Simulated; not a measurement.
# YPt3: vibrational, elastic and dielectric response

This session takes YPt3 and sets out to tighten the relaxation for response calculations, compute the phonons at Γ and, if it has a gap, its response to an electric field, read the electric field gradients at the nuclei and compute the elastic constants.

Method: DFT PBEsol, scalar-relativistic, plane waves, PAW.

1 further run of the same task is left out (set aside as unsound or not needed).

## 1. The structure to begin with

Symmetry: Pm-3m, No. 221, cubic system. Conventional cell: a = 4.062 Å, b = 4.062 Å, c = 4.062 Å, α = 90.00°, β = 90.00°, γ = 90.00°. Y (site symmetry m-3m) is surrounded by 12 Pt at 2.87 Å. Pt (site symmetry 4/mmm) has 4 Y at 2.87 Å and 8 Pt at 2.87 Å as nearest neighbours.

As a file:

```cif
data_structure
_symmetry_space_group_name_H-M 'P 1'
_symmetry_Int_Tables_number 1
_cell_length_a 4.0619
_cell_length_b 4.0619
_cell_length_c 4.0619
_cell_angle_alpha 90.000
_cell_angle_beta 90.000
_cell_angle_gamma 90.000
_cell_volume 67.02
loop_
_atom_site_label
_atom_site_type_symbol
_atom_site_fract_x
_atom_site_fract_y
_atom_site_fract_z
_atom_site_occupancy
Y1 Y 0.00000 0.00000 0.00000 1
Pt1 Pt 0.00000 0.50000 0.50000 1
Pt2 Pt 0.50000 0.00000 0.50000 1
Pt3 Pt 0.50000 0.50000 0.00000 1
```

It is the result of an earlier relaxation at this level (volume 16.75 Å³/atom; gap on the mesh: none (metal)).

## 2. Relaxing to 0.001 eV/Å, with the smearing for a metal

The response runs start from a cell at rest, found with their own mesh and filling of the bands.

input.yaml

```yaml
crystal:
  lattice:
    - [4.0618730068, 0.0, 0.0]
    - [0.0, 4.0618730068, 0.0]
    - [0.0, 0.0, 4.0618730068]
  atoms:
    - { symbol: "Y", position: [0.0, 0.0, 0.0] }
    - { symbol: Pt, position: [0.0, 0.5, 0.5] }
    - { symbol: Pt, position: [0.5, 0.0, 0.5] }
    - { symbol: Pt, position: [0.5, 0.5, 0.0] }
basis:
  ecutwfc: 420
kpoints:
  mp_grid: { grid: [10, 10, 10] }
hamiltonian:
  xc: pbesol
scf:
  occupations: { method: fermi_dirac, width: 0.15 }
output:
  forces: true
  stress: true
  eigenvalues: true
relax:
  adjacent_minimum: "off"
  f_tol: 0.001
  max_steps: 60
  cell: { stress_tol: 0.01 }
```

The run is started by

```
$ dft run input.yaml --threads 1 --pin off --max-ram 3072MiB --backend cpu --events-out ev --progress --plain --runs-dir out
```

The log of the run (excerpt; [...] marks lines left out):

```text
Warning: RAYON_NUM_THREADS=1 ignored (pool sized by the plan → 1); use --threads N
band count auto-derived: 40 (N_el = 65.0; filled up to band 33; 39 by the electrons, moments and atoms)
[...]
Pseudopotentials: kind: paw
Pseudopotential: Y, paw, valence charge 11, recommended cutoff 420 eV (normal), Y.paw
Pseudopotential: Pt, paw, valence charge 18, recommended cutoff 420 eV (normal), Pt.paw
Functional definition: PBEsol
[...]
Crystal: 4 atoms, lattice volume = 67.016 Å³
Basis set: ecut = 420 eV, 1357 PW (Γ), exchange–correlation on 60×60×60 points (8 copies of the dense FFT grid, shifted against one another)
Bands: 40, of which v1, the nominal top of the filled ones, is band 33 counted from 1 (32 counted from 0)
Symmetry: 48 space group operations
Space group: Pm-3m (ITA 221), of the structure as read, at distance tolerance 4.1e-5 Å
k-points: 56 of 1000
[...]
SCF iter   1: F=—  HF=-40950.600465 eV  |F-HF|=—  |Δ(HF+E_count)|=         —  Δρ=6.87e-3  dr2=3.91e-2  ethr=1.77e-3  ⟨swp⟩=5.4  Hψ=7502  notcnv=0
[...]
relax step   1: F+E_penalty+E_count = -40950.59481424 eV  Δ(F+E_penalty+E_count) = +0.000e0 eV  max|allowed force component| = 6.981e-29 eV/Å  Δτ_max = 0.0000 Å  P = +0.341 GPa  Ω = 67.016 Å³  (6 SCF iters, dr2 threshold 1.00e-7 eV, accepted)
[...]
SCF converged after 8 iterations
Free energy (F): -40950.594934 eV
[...]
E sigma→0 (E₀):  -40950.508371 eV
Entropy (-TS):   -0.173126 eV (-43.281 meV/atom)
Fermi energy:    19.943815 eV
[...]
--- Forces (eV/Å), atoms counted from 1 ---
  atom   1  Y     -0.00000000     0.00000000     0.00000000
  atom   2  Pt    -0.00000000    -0.00000000     0.00000000
  atom   3  Pt     0.00000000    -0.00000000    -0.00000000
  atom   4  Pt     0.00000000    -0.00000000    -0.00000000
[...]
--- Stress (GPa, compression-positive) ---
       -0.003038       0.000000      -0.000000
        0.000000      -0.003038       0.000000
       -0.000000       0.000000      -0.003038
  P = ⅓ Tr σ = -0.0030 GPa (-0.030 kbar)
--- Band table (eV; the first three rows and the last of 56) ---
[...]
--- Relaxed structure (3 steps of the walk, 2 accepted, 1 SCFs on fresh bases) ---
  F+E_penalty+E_count = -40950.59493440 eV   max|allowed force component| = 2.123e-29 eV/Å   (the final SCF, on the basis selected at the relaxed cell)
  cell:  # Å, volume = 67.1338 Å³
    - [4.064250865096977, -6.419766481290786e-35, -6.419766481290786e-35]
    - [-6.419766481290786e-35, 4.064250865096977, 0.0]
    - [0.0, 0.0, 4.064250865096977]
  atoms:
    - { symbol: Y, position: [-2.942282609282153e-47, -1.3251501828064658e-47, -6.401149188132929e-48] }
    - { symbol: Pt, position: [-1.8642533852893065e-47, 0.5, 0.5] }
    - { symbol: Pt, position: [0.5, 1.1238975605937683e-48, 0.5] }
    - { symbol: Pt, position: [0.5, 0.5, -6.401271480670809e-48] }
```

It took 27 s on 1 thread of Arm Neoverse V2, shared host; peak memory 0.41 GiB.

Relaxation path:

```csv
step,E - E(step 1) (eV/cell),largest force component (eV/Å),pressure (GPa),volume (Å³)
1,0.0000,0.0000,0.34,67.02
2,0.0007,0.0000,-0.81,67.42
3,-0.0001,0.0000,0.00,67.13
4,-0.0001,0.0000,0.00,67.13
```

Step 1 is the start. Step 4 repeats the geometry before it on a plane-wave basis chosen anew for that cell, so its energy need not be comparable with the rows above. Step 2 was tried and not accepted.

|  | before | after | change |
| --- | --- | --- | --- |
| a (Å) | 4.062 | 4.064 | +0.1 % |
| b (Å) | 4.062 | 4.064 | +0.1 % |
| c (Å) | 4.062 | 4.064 | +0.1 % |
| volume (Å³/atom) | 16.75 | 16.78 | +0.2 % |
| shortest distance (Å) | 2.872 | 2.874 | +0.1 % |
| space group (0.01 Å) | Pm-3m | Pm-3m | same |

The run keeps the 48 symmetry operations of the start, so it could not have lowered the symmetry.

## 3. Linear response at Γ

input.yaml

```yaml
crystal:
  lattice:
    - [4.0642508651, 0.0, 0.0]
    - [0.0, 4.0642508651, 0.0]
    - [0.0, 0.0, 4.0642508651]
  atoms:
    - { symbol: "Y", position: [0.0, 0.0, 0.0] }
    - { symbol: Pt, position: [0.0, 0.5, 0.5] }
    - { symbol: Pt, position: [0.5, 0.0, 0.5] }
    - { symbol: Pt, position: [0.5, 0.5, 0.0] }
basis:
  ecutwfc: 420
kpoints:
  mp_grid: { grid: [10, 10, 10] }
hamiltonian:
  xc: pbesol
scf:
  occupations: { method: fermi_dirac, width: 0.15 }
output:
  eigenvalues: true
phonons:
  method: dfpt
  eigenvectors: true
```

The run is started by

```
$ dft run input.yaml --threads 1 --pin off --max-ram 3072MiB --backend cpu --events-out ev --progress --plain --runs-dir out
```

The log of the run (excerpt; [...] marks lines left out):

```text
Warning: RAYON_NUM_THREADS=1 ignored (pool sized by the plan → 1); use --threads N
band count auto-derived: 40 (N_el = 65.0; filled up to band 33; 39 by the electrons, moments and atoms)
zone centre: on kpoints.mp_grid the ground state, and the responses unless they are solved on pairs of k-points, stand on 216 of the mesh's 1000 k-points, reduced under 8 symmetry operations, with k and −k counted as one. Each operation leaves every solved displacement unchanged or reverses it
[...]
[... 4 set-up lines as earlier in the session ...]
[...]
Crystal: 4 atoms, lattice volume = 67.134 Å³
Basis set: ecut = 420 eV, 1357 PW (Γ), exchange–correlation on 60×60×60 points (8 copies of the dense FFT grid, shifted against one another)
[...]
SCF iter   9: F=-40950.594934 eV  HF=-40950.594934 eV  |F-HF|=2.18e-11  |Δ(HF+E_count)|=  5.09e-11  Δρ=7.74e-8  dr2=3.69e-12  ethr=1.00e-12  ⟨swp⟩=4.2  Hψ=35949  notcnv=0
[...]
SCF converged after 9 iterations
Free energy (F): -40950.594934 eV
[...]
E sigma→0 (E₀):  -40950.508371 eV
Entropy (-TS):   -0.173126 eV (-43.281 meV/atom)
Fermi energy:    19.943815 eV
[...]
--- Band table (eV; the first three rows and the last of 216) ---
[...]
--- Phonons (Γ-DFPT): 3 representative perturbations + reference, on 216 of 1000 k-points (Σ response iterations 9) ---
  k mesh reduced under 8 symmetry operations, with k and −k counted as one. Each operation leaves every solved displacement unchanged or reverses it
  ASR residual: 4.850e-4 → 0.000e0 eV/Å²; symmetrization residual: 3.392e-5 eV/Å²
  ASR residual per site (eV/Å²): 4.41e-5 4.85e-4 4.85e-4 4.85e-4
  Γ frequencies (cm⁻¹): 0.00 0.00 0.00 123.65 123.65 123.65 125.39 125.39 125.39 202.70 202.70 202.70
  non-analytic LO–TO correction: not included (Born effective charges unavailable; polar crystals: no LO–TO splitting at Γ)
```

It took 3.2 min on 1 thread of Arm Neoverse V2, shared host; peak memory 1.7 GiB.

Optical levels at the zone centre, without the three acoustic modes (i: imaginary):

| cm⁻¹ | meV | modes |
| --- | --- | --- |
| 124 | 15.3 | 3 |
| 125 | 15.5 | 3 |
| 203 | 25.1 | 3 |

Displacements in the lowest optical mode (124 cm⁻¹), eigenvector over the root of the mass, scaled so that the longest move is 1. It is one member of a degenerate level, so its direction within the level is arbitrary.

| atom | x | y | z |
| --- | --- | --- | --- |
| Y1 | 0.00 | 0.00 | 0.00 |
| Pt2 | 0.00 | -0.49 | -0.36 |
| Pt3 | 0.87 | 0.00 | 0.36 |
| Pt4 | -0.87 | 0.49 | 0.00 |

Displacements in the highest mode (203 cm⁻¹), eigenvector over the root of the mass, scaled so that the longest move is 1. It is one member of a degenerate level, so its direction within the level is arbitrary.

| atom | x | y | z |
| --- | --- | --- | --- |
| Y1 | 1.00 | 0.00 | 0.00 |
| Pt2 | 0.11 | 0.00 | 0.00 |
| Pt3 | -0.28 | 0.00 | 0.00 |
| Pt4 | -0.28 | 0.00 | 0.00 |

## 4. Field gradients

Edit input.yaml of step 3 so:

```diff
@@ -19,5 +19,11 @@
 output:
+  forces: true
+  stress: true
   eigenvalues: true
-phonons:
-  method: dfpt
-  eigenvectors: true
+  efg: {}
+checkpoint:
+  read: start.run
+  write: ck
+  compress: false
+  write_wavefunctions: false
+  write_every: 100000
```

The run is started by

```
$ dft run input.yaml --threads 1 --pin off --max-ram 3072MiB --backend cpu --events-out ev --progress --plain --runs-dir out
```

The log of the run (excerpt; [...] marks lines left out):

```text
Warning: RAYON_NUM_THREADS=1 ignored (pool sized by the plan → 1); use --threads N
band count auto-derived: 40 (N_el = 65.0; filled up to band 33; 39 by the electrons, moments and atoms)
Y, Pt: output.efg is read without spin–orbit coupling, which moves field gradients at and beside such atoms by some per cent and up to a factor of two; PAW files take it under magnetization.noncollinear and magnetization.spin_orbit
[...]
[... 4 set-up lines as earlier in the session ...]
[...]
Crystal: 4 atoms, lattice volume = 67.134 Å³
Basis set: ecut = 420 eV, 1357 PW (Γ), exchange–correlation on 60×60×60 points (8 copies of the dense FFT grid, shifted against one another)
[...]
  atom   3  Pt     0.00000000    -0.00000000     0.00000000
  atom   4  Pt     0.00000000    -0.00000000    -0.00000000
[...]
--- Stress (GPa, compression-positive) ---
       -0.003041      -0.000000       0.000000
        0.000000      -0.003041       0.000000
        0.000000       0.000000      -0.003041
  P = ⅓ Tr σ = -0.0030 GPa (-0.030 kbar)
--- PAW observables at the nuclei: V_zz in 10²¹ V/m², potentials from the cell's mean, atoms counted from 1 ---
  atom   1  Y  V_zz =    +0.000000   η = 0.0000   by run symmetry: forbidden
            electrostatic potential = -5729.789326 V   contact ρ = none
  atom   2  Pt V_zz =    -7.884520   η = 0.0000   by run symmetry: allowed
            electrostatic potential = -16125.120843 V   contact ρ = none
  atom   3  Pt V_zz =    -7.884520   η = 0.0000   by run symmetry: allowed
            electrostatic potential = -16125.120843 V   contact ρ = none
  atom   4  Pt V_zz =    -7.884520   η = 0.0000   by run symmetry: allowed
            electrostatic potential = -16125.120843 V   contact ρ = none
--- Band table (eV; the first three rows and the last of 56) ---
[...]
```

Run time: 7.3 s. Hardware: 1 thread of Arm Neoverse V2, shared host; peak memory 0.46 GiB.

One row a distinct site:

| atom | V_zz (10²¹ V/m²) | η |
| --- | --- | --- |
| Y1 | 0.000 | zero by symmetry |
| Pt2 | -7.88 | 0.00 |

(Continued in part 2 of 2.)
